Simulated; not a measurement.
**ZrS (quintet): PBE, BLYP, r2SCAN, B97M-V, PBE0, B3LYP over vertical spin and charge gaps, def2-QZVPP**

How well do these functionals follow the top wave-function level for ZrS (quintet) over vertical spin and charge gaps?

Program: an electronic-structure code, Gaussian basis. Level of theory: def2-QZVPP, all electrons in the functionals. These are calculated values, not measurements.

Plan: PBE, BLYP, r2SCAN, B97M-V, PBE0, B3LYP, at charge 0, quintet; charge 0, triplet; charge 0, septet; charge 1, quartet; charge 1, sextet.

## (1) The system

The geometry is a PBE0/def2-TZVP stationary point (not a proven minimum). No spin-orbit coupling is included. Elements past krypton take def2 core potentials.

2 atoms, charge 0, spin multiplicity 5.

Atoms are counted from 1 here; the program's logs count them from 0.

Bond lengths: Zr1–S2 2.454 Å.

As a file:

```csv
atom,x (Å),y (Å),z (Å)
Zr1,0.0000,0.0000,0.0000
S2,0.0000,0.0000,2.4542
```

No dispersion term is added; B97M-V holds VV10 nonlocal correlation. B3LYP takes the VWN-RPA correlation.

The geometry shown and the zero of energy belong to the point charge 0, quintet. The yardstick, UCCSD(T), and other wave-function levels (R restricted, U unrestricted, valence and pair active spaces) come from earlier runs.

## (2) PBE, charge 0, quintet

Input file in.yaml:

```yaml
crystal:
  periodic: [false, false, false]
  atoms:
    - {symbol: Zr, position_ang: [0.000000, 0.000000, 0.000000]}
    - {symbol: S, position_ang: [0.000000, 0.000000, 2.454200]}
basis:
  gaussian: {orbitals: "def2-QZVPP.json"}
magnetization: {spin_polarized: true, initial_magnetization: 4}
hamiltonian: {xc: {name: PBE}}
output: {orbitals: {seedname: orbitals}}
```

Run with:

```console
dft run in.yaml --threads 2 --pin off --events-out ev --progress --plain --max-ram 24576MiB --backend cuda --devices 0, --max-vram 18GiB
```

The program printed, cut to the lines that bear on the results:

```text
Functional definition: PBE
  name "PBE"
  cite "Perdew, Burke & Ernzerhof, Phys. Rev. Lett. 77, 3865 (1996) doi:10.1103/PhysRevLett.77.3865"
  parent pbe
[...]
694 factors; their error is unknown
[...]
mean field -12108.73249522 eV, -444.9877116057 hartree, gradient 6.6e-6 eV, S^2 6.006179; 22 other end points of the search recorded, 0 dependent functions left out
reference -12108.73253668 eV, -444.9877131294 hartree; 16, 12 occupied and 135, 139 virtual orbitals, 694 factors
Total energy: -12108.73253668 eV, -444.9877131294 hartree
```

Wall time 13 s (1 × H100 (card shared with other runs) with 2 threads of AMD EPYC 7R13, shared host); peak host memory 0.84 GiB.

From the report: ⟨S²⟩ of the determinant 6.006 (pure quintet: 6.00).

## (3) PBE, charge 0, triplet

in.yaml: that of step 2 with these lines changed.

```diff
@@ -7,3 +7,3 @@
   gaussian: {orbitals: "def2-QZVPP.json"}
-magnetization: {spin_polarized: true, initial_magnetization: 4}
+magnetization: {spin_polarized: true, initial_magnetization: 2}
 hamiltonian: {xc: {name: PBE}}
```

Same command.

The program printed, cut to the lines that bear on the results:

```text
Functional definition: PBE
  name "PBE"
  cite "Perdew, Burke & Ernzerhof, Phys. Rev. Lett. 77, 3865 (1996) doi:10.1103/PhysRevLett.77.3865"
  parent pbe
[...]
694 factors; their error is unknown
[...]
mean field -12110.77448725 eV, -445.0627534285 hartree, gradient 5.8e-6 eV, S^2 2.045079; 7 other end points of the search recorded, 0 dependent functions left out
reference -12110.77452704 eV, -445.0627548910 hartree; 15, 13 occupied and 136, 138 virtual orbitals, 694 factors
Total energy: -12110.77452704 eV, -445.0627548910 hartree
```

Run time: 16 s. Hardware: 1 × H100 (card shared with other runs) with 2 threads of AMD EPYC 7R13, shared host; peak host memory 0.81 GiB.

From the report: ⟨S²⟩ of the determinant 2.045 (pure triplet: 2.00).

From charge 0, quintet: -197.0 kJ/mol.

## (4) PBE, charge 0, septet

in.yaml: that of step 3 with these lines changed.

```diff
@@ -7,3 +7,3 @@
   gaussian: {orbitals: "def2-QZVPP.json"}
-magnetization: {spin_polarized: true, initial_magnetization: 2}
+magnetization: {spin_polarized: true, initial_magnetization: 6}
 hamiltonian: {xc: {name: PBE}}
```

The command is unchanged.

The program printed, cut to the lines that bear on the results:

```text
Functional definition: PBE
  name "PBE"
  cite "Perdew, Burke & Ernzerhof, Phys. Rev. Lett. 77, 3865 (1996) doi:10.1103/PhysRevLett.77.3865"
  parent pbe
[...]
694 factors; their error is unknown
[...]
mean field -12104.84339515 eV, -444.8447898142 hartree, gradient 4.0e-6 eV, S^2 12.005384; 11 other end points of the search recorded, 0 dependent functions left out
reference -12104.84344250 eV, -444.8447915544 hartree; 17, 11 occupied and 134, 140 virtual orbitals, 694 factors
Total energy: -12104.84344250 eV, -444.8447915544 hartree
```

Wall time 18 s (1 × H100 (card shared with other runs) with 2 threads of AMD EPYC 7R13, shared host); peak host memory 0.85 GiB.

From the report: ⟨S²⟩ of the determinant 12.005 (pure septet: 12.00).

From charge 0, quintet: +375.2 kJ/mol.

## (5) PBE, charge 1, quartet

in.yaml: that of step 4 with these lines changed.

```diff
@@ -7,3 +7,4 @@
   gaussian: {orbitals: "def2-QZVPP.json"}
-magnetization: {spin_polarized: true, initial_magnetization: 6}
+total_charge: 1
+magnetization: {spin_polarized: true, initial_magnetization: 3}
 hamiltonian: {xc: {name: PBE}}
```

Same command.

The program printed, cut to the lines that bear on the results:

```text
Functional definition: PBE
  name "PBE"
  cite "Perdew, Burke & Ernzerhof, Phys. Rev. Lett. 77, 3865 (1996) doi:10.1103/PhysRevLett.77.3865"
  parent pbe
[...]
694 factors; their error is unknown
[...]
mean field -12102.30578936 eV, -444.7515345214 hartree, gradient 5.9e-6 eV, S^2 3.756237; 9 other end points of the search recorded, 0 dependent functions left out
reference -12102.30583371 eV, -444.7515361513 hartree; 15, 12 occupied and 136, 139 virtual orbitals, 694 factors
Total energy: -12102.30583371 eV, -444.7515361513 hartree
```

Wall time 37 s (1 × H100 (card shared with other runs) with 2 threads of AMD EPYC 7R13, shared host); peak host memory 0.83 GiB.

From the report: ⟨S²⟩ of the determinant 3.756 (pure quartet: 3.75).

From charge 0, quintet: +620.1 kJ/mol.

## (6) PBE, charge 1, sextet

in.yaml: that of step 5 with these lines changed.

```diff
@@ -8,3 +8,3 @@
 total_charge: 1
-magnetization: {spin_polarized: true, initial_magnetization: 3}
+magnetization: {spin_polarized: true, initial_magnetization: 5}
 hamiltonian: {xc: {name: PBE}}
```

Launched as before.

The program printed, cut to the lines that bear on the results:

```text
Functional definition: PBE
  name "PBE"
  cite "Perdew, Burke & Ernzerhof, Phys. Rev. Lett. 77, 3865 (1996) doi:10.1103/PhysRevLett.77.3865"
  parent pbe
[...]
694 factors; their error is unknown
[...]
mean field -12099.48035607 eV, -444.6477017632 hartree, gradient 9.9e-6 eV, S^2 8.755157; 14 other end points of the search recorded, 0 dependent functions left out
reference -12099.48040388 eV, -444.6477035203 hartree; 16, 11 occupied and 135, 140 virtual orbitals, 694 factors
Total energy: -12099.48040388 eV, -444.6477035203 hartree
```

Run time: 27 s. Hardware: 1 × H100 (card shared with other runs) with 2 threads of AMD EPYC 7R13, shared host; peak host memory 0.83 GiB.

From the report: ⟨S²⟩ of the determinant 8.755 (pure sextet: 8.75).

From charge 0, quintet: +892.7 kJ/mol.

## (7) BLYP, charge 0, quintet

Input file in.yaml:

```yaml
crystal:
  periodic: [false, false, false]
  atoms:
    - {symbol: Zr, position_ang: [0.000000, 0.000000, 0.000000]}
    - {symbol: S, position_ang: [0.000000, 0.000000, 2.454200]}
basis:
  gaussian: {orbitals: "def2-QZVPP.json"}
magnetization: {spin_polarized: true, initial_magnetization: 4}
hamiltonian: {xc: {name: BLYP}}
```

Launched as before.

The program printed, cut to the lines that bear on the results:

```text
Functional definition: BLYP
  name "BLYP"
  cite "Becke, Phys. Rev. A 38, 3098 (1988) doi:10.1103/PhysRevA.38.3098"
  cite "Lee, Yang & Parr, Phys. Rev. B 37, 785 (1988) doi:10.1103/PhysRevB.37.785"
[...]
694 factors; their error is unknown
[...]
mean field -12112.36198879 eV, -445.1210930342 hartree, gradient 6.5e-6 eV, S^2 6.003907; 16 other end points of the search recorded, 0 dependent functions left out
reference -12112.36224004 eV, -445.1211022675 hartree; 16, 12 occupied and 135, 139 virtual orbitals, 694 factors
Total energy: -12112.36224004 eV, -445.1211022675 hartree
```

Run time: 15 s. Hardware: 1 × H100 (card shared with other runs) with 2 threads of AMD EPYC 7R13, shared host; peak host memory 0.84 GiB.

From the report: ⟨S²⟩ of the determinant 6.004 (pure quintet: 6.00).

## (8) BLYP, charge 0, triplet

in.yaml: that of step 7 with these lines changed.

```diff
@@ -7,3 +7,3 @@
   gaussian: {orbitals: "def2-QZVPP.json"}
-magnetization: {spin_polarized: true, initial_magnetization: 4}
+magnetization: {spin_polarized: true, initial_magnetization: 2}
 hamiltonian: {xc: {name: BLYP}}
```

Launched as before.

The program printed, cut to the lines that bear on the results:

```text
Functional definition: BLYP
  name "BLYP"
  cite "Becke, Phys. Rev. A 38, 3098 (1988) doi:10.1103/PhysRevA.38.3098"
  cite "Lee, Yang & Parr, Phys. Rev. B 37, 785 (1988) doi:10.1103/PhysRevB.37.785"
[...]
694 factors; their error is unknown
[...]
mean field -12114.49846054 eV, -445.1996069230 hartree, gradient 8.6e-5 eV, S^2 2.021708; 7 other end points of the search recorded, 0 dependent functions left out
reference -12114.49871083 eV, -445.1996161207 hartree; 15, 13 occupied and 136, 138 virtual orbitals, 694 factors
Total energy: -12114.49871083 eV, -445.1996161207 hartree
```

Run time: 7 s. Hardware: 1 × H100 (card shared with other runs) with 2 threads of AMD EPYC 7R13, shared host; peak host memory 0.82 GiB.

From the report: ⟨S²⟩ of the determinant 2.022 (pure triplet: 2.00).

From charge 0, quintet: -206.1 kJ/mol.

## (9) BLYP, charge 0, septet

in.yaml: that of step 8 with these lines changed.

```diff
@@ -7,3 +7,3 @@
   gaussian: {orbitals: "def2-QZVPP.json"}
-magnetization: {spin_polarized: true, initial_magnetization: 2}
+magnetization: {spin_polarized: true, initial_magnetization: 6}
 hamiltonian: {xc: {name: BLYP}}
```

Same command.

The program printed, cut to the lines that bear on the results:

```text
Functional definition: BLYP
  name "BLYP"
  cite "Becke, Phys. Rev. A 38, 3098 (1988) doi:10.1103/PhysRevA.38.3098"
  cite "Lee, Yang & Parr, Phys. Rev. B 37, 785 (1988) doi:10.1103/PhysRevB.37.785"
[...]
694 factors; their error is unknown
[...]
mean field -12108.27575882 eV, -444.9709268524 hartree, gradient 4.7e-6 eV, S^2 12.003840; 10 other end points of the search recorded, 0 dependent functions left out
reference -12108.27601331 eV, -444.9709362050 hartree; 17, 11 occupied and 134, 140 virtual orbitals, 694 factors
Total energy: -12108.27601331 eV, -444.9709362050 hartree
```

Run time: 10 s. Hardware: 1 × H100 (card shared with other runs) with 2 threads of AMD EPYC 7R13, shared host; peak host memory 0.84 GiB.

From the report: ⟨S²⟩ of the determinant 12.004 (pure septet: 12.00).

From charge 0, quintet: +394.3 kJ/mol.

## (10) BLYP, charge 1, quartet

in.yaml: that of step 9 with these lines changed.

```diff
@@ -7,3 +7,4 @@
   gaussian: {orbitals: "def2-QZVPP.json"}
-magnetization: {spin_polarized: true, initial_magnetization: 6}
+total_charge: 1
+magnetization: {spin_polarized: true, initial_magnetization: 3}
 hamiltonian: {xc: {name: BLYP}}
```

Same command.

The program printed, cut to the lines that bear on the results:

```text
Functional definition: BLYP
  name "BLYP"
  cite "Becke, Phys. Rev. A 38, 3098 (1988) doi:10.1103/PhysRevA.38.3098"
  cite "Lee, Yang & Parr, Phys. Rev. B 37, 785 (1988) doi:10.1103/PhysRevB.37.785"
[...]
694 factors; their error is unknown
[...]
mean field -12106.14774562 eV, -444.8927238100 hartree, gradient 2.9e-6 eV, S^2 3.753795; 14 other end points of the search recorded, 0 dependent functions left out
reference -12106.14801236 eV, -444.8927336124 hartree; 15, 12 occupied and 136, 139 virtual orbitals, 694 factors
Total energy: -12106.14801236 eV, -444.8927336124 hartree
```

It took 34 s on 1 × H100 (card shared with other runs) with 2 threads of AMD EPYC 7R13, shared host; peak host memory 0.82 GiB.

From the report: ⟨S²⟩ of the determinant 3.754 (pure quartet: 3.75).

From charge 0, quintet: +599.6 kJ/mol.

## (11) BLYP, charge 1, sextet

in.yaml: that of step 10 with these lines changed.

```diff
@@ -8,3 +8,3 @@
 total_charge: 1
-magnetization: {spin_polarized: true, initial_magnetization: 3}
+magnetization: {spin_polarized: true, initial_magnetization: 5}
 hamiltonian: {xc: {name: BLYP}}
```

The command is unchanged.

The program printed, cut to the lines that bear on the results:

```text
Functional definition: BLYP
  name "BLYP"
  cite "Becke, Phys. Rev. A 38, 3098 (1988) doi:10.1103/PhysRevA.38.3098"
  cite "Lee, Yang & Parr, Phys. Rev. B 37, 785 (1988) doi:10.1103/PhysRevB.37.785"
[...]
694 factors; their error is unknown
[...]
mean field -12103.18510004 eV, -444.7838485929 hartree, gradient 6.6e-6 eV, S^2 8.753806; 15 other end points of the search recorded, 0 dependent functions left out
reference -12103.18536971 eV, -444.7838585032 hartree; 16, 11 occupied and 135, 140 virtual orbitals, 694 factors
Total energy: -12103.18536971 eV, -444.7838585032 hartree
```

It took 25 s on 1 × H100 (card shared with other runs) with 2 threads of AMD EPYC 7R13, shared host; peak host memory 0.83 GiB.

From the report: ⟨S²⟩ of the determinant 8.754 (pure sextet: 8.75).

From charge 0, quintet: +885.4 kJ/mol.

## (12) r2SCAN, charge 0, quintet

Input file in.yaml:

```yaml
crystal:
  periodic: [false, false, false]
  atoms:
    - {symbol: Zr, position_ang: [0.000000, 0.000000, 0.000000]}
    - {symbol: S, position_ang: [0.000000, 0.000000, 2.454200]}
basis:
  gaussian: {orbitals: "def2-QZVPP.json"}
magnetization: {spin_polarized: true, initial_magnetization: 4}
hamiltonian: {xc: {name: r2SCAN}}
```

Launched as before.

The program printed, cut to the lines that bear on the results:

```text
Functional definition: r2SCAN
  name "r2SCAN"
  cite "Furness, Kaplan, Ning, Perdew & Sun, J. Phys. Chem. Lett. 11, 8208 (2020) doi:10.1021/acs.jpclett.0c02405"
  cite "Furness, Kaplan, Ning, Perdew & Sun, J. Phys. Chem. Lett. 11, 9248 (2020) doi:10.1021/acs.jpclett.0c03077"
  parent r2scan
[...]
694 factors; their error is unknown
[...]
mean field -12113.08790201 eV, -445.1477698530 hartree, gradient 1.9e-6 eV, S^2 6.011597; 23 other end points of the search recorded, 0 dependent functions left out
reference -12113.08792392 eV, -445.1477706581 hartree; 16, 12 occupied and 135, 139 virtual orbitals, 694 factors
Total energy: -12113.08792392 eV, -445.1477706581 hartree
```

Run time: 30 s. Hardware: 1 × H100 (card shared with other runs) with 2 threads of AMD EPYC 7R13, shared host; peak host memory 0.86 GiB.

From the report: ⟨S²⟩ of the determinant 6.012 (pure quintet: 6.00).

## (13) r2SCAN, charge 0, triplet

in.yaml: that of step 12 with these lines changed.

```diff
@@ -7,3 +7,3 @@
   gaussian: {orbitals: "def2-QZVPP.json"}
-magnetization: {spin_polarized: true, initial_magnetization: 4}
+magnetization: {spin_polarized: true, initial_magnetization: 2}
 hamiltonian: {xc: {name: r2SCAN}}
```

Launched as before.

The program printed, cut to the lines that bear on the results:

```text
Functional definition: r2SCAN
  name "r2SCAN"
  cite "Furness, Kaplan, Ning, Perdew & Sun, J. Phys. Chem. Lett. 11, 8208 (2020) doi:10.1021/acs.jpclett.0c02405"
  cite "Furness, Kaplan, Ning, Perdew & Sun, J. Phys. Chem. Lett. 11, 9248 (2020) doi:10.1021/acs.jpclett.0c03077"
  parent r2scan
[...]
694 factors; their error is unknown
[...]
mean field -12114.86753159 eV, -445.2131700338 hartree, gradient 1.5e-5 eV, S^2 2.073542; 11 other end points of the search recorded, 0 dependent functions left out
reference -12114.86755377 eV, -445.2131708488 hartree; 15, 13 occupied and 136, 138 virtual orbitals, 694 factors
Total energy: -12114.86755377 eV, -445.2131708488 hartree
```

Wall time 9 s (1 × H100 (card shared with other runs) with 2 threads of AMD EPYC 7R13, shared host); peak host memory 0.86 GiB.

From the report: ⟨S²⟩ of the determinant 2.074 (pure triplet: 2.00).

From charge 0, quintet: -171.7 kJ/mol.

## (14) r2SCAN, charge 0, septet

in.yaml: that of step 13 with these lines changed.

```diff
@@ -7,3 +7,3 @@
   gaussian: {orbitals: "def2-QZVPP.json"}
-magnetization: {spin_polarized: true, initial_magnetization: 2}
+magnetization: {spin_polarized: true, initial_magnetization: 6}
 hamiltonian: {xc: {name: r2SCAN}}
```

The command is unchanged.

The program printed, cut to the lines that bear on the results:

```text
Functional definition: r2SCAN
  name "r2SCAN"
  cite "Furness, Kaplan, Ning, Perdew & Sun, J. Phys. Chem. Lett. 11, 8208 (2020) doi:10.1021/acs.jpclett.0c02405"
  cite "Furness, Kaplan, Ning, Perdew & Sun, J. Phys. Chem. Lett. 11, 9248 (2020) doi:10.1021/acs.jpclett.0c03077"
  parent r2scan
[...]
694 factors; their error is unknown
[...]
mean field -12109.19859394 eV, -445.0048404177 hartree, gradient 3.5e-6 eV, S^2 12.010813; 17 other end points of the search recorded, 0 dependent functions left out
reference -12109.19861925 eV, -445.0048413480 hartree; 17, 11 occupied and 134, 140 virtual orbitals, 694 factors
Total energy: -12109.19861925 eV, -445.0048413480 hartree
```

It took 18 s on 1 × H100 (card shared with other runs) with 2 threads of AMD EPYC 7R13, shared host; peak host memory 0.88 GiB.

From the report: ⟨S²⟩ of the determinant 12.011 (pure septet: 12.00).

From charge 0, quintet: +375.3 kJ/mol.

## (15) r2SCAN, charge 1, quartet

in.yaml: that of step 14 with these lines changed.

```diff
@@ -7,3 +7,4 @@
   gaussian: {orbitals: "def2-QZVPP.json"}
-magnetization: {spin_polarized: true, initial_magnetization: 6}
+total_charge: 1
+magnetization: {spin_polarized: true, initial_magnetization: 3}
 hamiltonian: {xc: {name: r2SCAN}}
```

The command is unchanged.

The program printed, cut to the lines that bear on the results:

```text
Functional definition: r2SCAN
  name "r2SCAN"
  cite "Furness, Kaplan, Ning, Perdew & Sun, J. Phys. Chem. Lett. 11, 8208 (2020) doi:10.1021/acs.jpclett.0c02405"
  cite "Furness, Kaplan, Ning, Perdew & Sun, J. Phys. Chem. Lett. 11, 9248 (2020) doi:10.1021/acs.jpclett.0c03077"
  parent r2scan
[...]
694 factors; their error is unknown
[...]
mean field -12106.59653506 eV, -444.9092165174 hartree, gradient 9.9e-7 eV, S^2 3.762436; 16 other end points of the search recorded, 0 dependent functions left out
reference -12106.59655314 eV, -444.9092171819 hartree; 15, 12 occupied and 136, 139 virtual orbitals, 694 factors
Total energy: -12106.59655314 eV, -444.9092171819 hartree
```

It took 16 s on 1 × H100 (card shared with other runs) with 2 threads of AMD EPYC 7R13, shared host; peak host memory 0.86 GiB.

From the report: ⟨S²⟩ of the determinant 3.762 (pure quartet: 3.75).

From charge 0, quintet: +626.3 kJ/mol.

## (16) r2SCAN, charge 1, sextet

in.yaml: that of step 15 with these lines changed.

```diff
@@ -8,3 +8,3 @@
 total_charge: 1
-magnetization: {spin_polarized: true, initial_magnetization: 3}
+magnetization: {spin_polarized: true, initial_magnetization: 5}
 hamiltonian: {xc: {name: r2SCAN}}
```

Launched as before.

The program printed, cut to the lines that bear on the results:

```text
Functional definition: r2SCAN
  name "r2SCAN"
  cite "Furness, Kaplan, Ning, Perdew & Sun, J. Phys. Chem. Lett. 11, 8208 (2020) doi:10.1021/acs.jpclett.0c02405"
  cite "Furness, Kaplan, Ning, Perdew & Sun, J. Phys. Chem. Lett. 11, 9248 (2020) doi:10.1021/acs.jpclett.0c03077"
  parent r2scan
[...]
694 factors; their error is unknown
[...]
mean field -12103.93368003 eV, -444.8113584003 hartree, gradient 3.0e-6 eV, S^2 8.760542; 14 other end points of the search recorded, 0 dependent functions left out
reference -12103.93370025 eV, -444.8113591433 hartree; 16, 11 occupied and 135, 140 virtual orbitals, 694 factors
Total energy: -12103.93370025 eV, -444.8113591433 hartree
```

Run time: 14 s. Hardware: 1 × H100 (card shared with other runs) with 2 threads of AMD EPYC 7R13, shared host; peak host memory 0.87 GiB.

From the report: ⟨S²⟩ of the determinant 8.761 (pure sextet: 8.75).

From charge 0, quintet: +883.2 kJ/mol.

## (17) B97M-V, charge 0, quintet

Input file in.yaml:

```yaml
crystal:
  periodic: [false, false, false]
  atoms:
    - {symbol: Zr, position_ang: [0.000000, 0.000000, 0.000000]}
    - {symbol: S, position_ang: [0.000000, 0.000000, 2.454200]}
basis:
  gaussian: {orbitals: "def2-QZVPP.json"}
magnetization: {spin_polarized: true, initial_magnetization: 4}
hamiltonian: {xc: {name: B97M-V}}
```

The command is unchanged.

The program printed, cut to the lines that bear on the results:

```text
Functional definition: B97M-V
  name "B97M-V"
  cite "Mardirossian & Head-Gordon, J. Chem. Phys. 142, 074111 (2015) doi:10.1063/1.4907719"
  cite "Becke, J. Chem. Phys. 107, 8554 (1997) doi:10.1063/1.475007"
  cite "Vydrov & Van Voorhis, J. Chem. Phys. 133, 244103 (2010) doi:10.1063/1.3521275"
  # Of w^i u^j: cxij and so on, Table III.
[...]
  gx(w, u) = cx00 + cx01*u + cx02*u^2 + (cx10 + cx11*u)*w
[...]
  gos(w, u) = cos00 + cos01*u + cos03*u^3 + cos10*w + cos32*w^3*u^2
[...]
      + integral(e_c_pw_mod_opposite_spin*gos(b97_w_opposite, b97_u_opposite)) + vv10(b, c)
694 factors; their error is unknown
[...]
mean field -12110.54034823 eV, -445.0541489785 hartree, gradient 2.1e-6 eV, S^2 6.010192; 25 other end points of the search recorded, 0 dependent functions left out
reference -12110.54040805 eV, -445.0541511766 hartree; 16, 12 occupied and 135, 139 virtual orbitals, 694 factors
Total energy: -12110.54040805 eV, -445.0541511766 hartree
```

Wall time 96 s (1 × H100 (card shared with other runs) with 2 threads of AMD EPYC 7R13, shared host); peak host memory 0.96 GiB.

From the report: ⟨S²⟩ of the determinant 6.010 (pure quintet: 6.00).

(Part 1 of 2 ends here.)
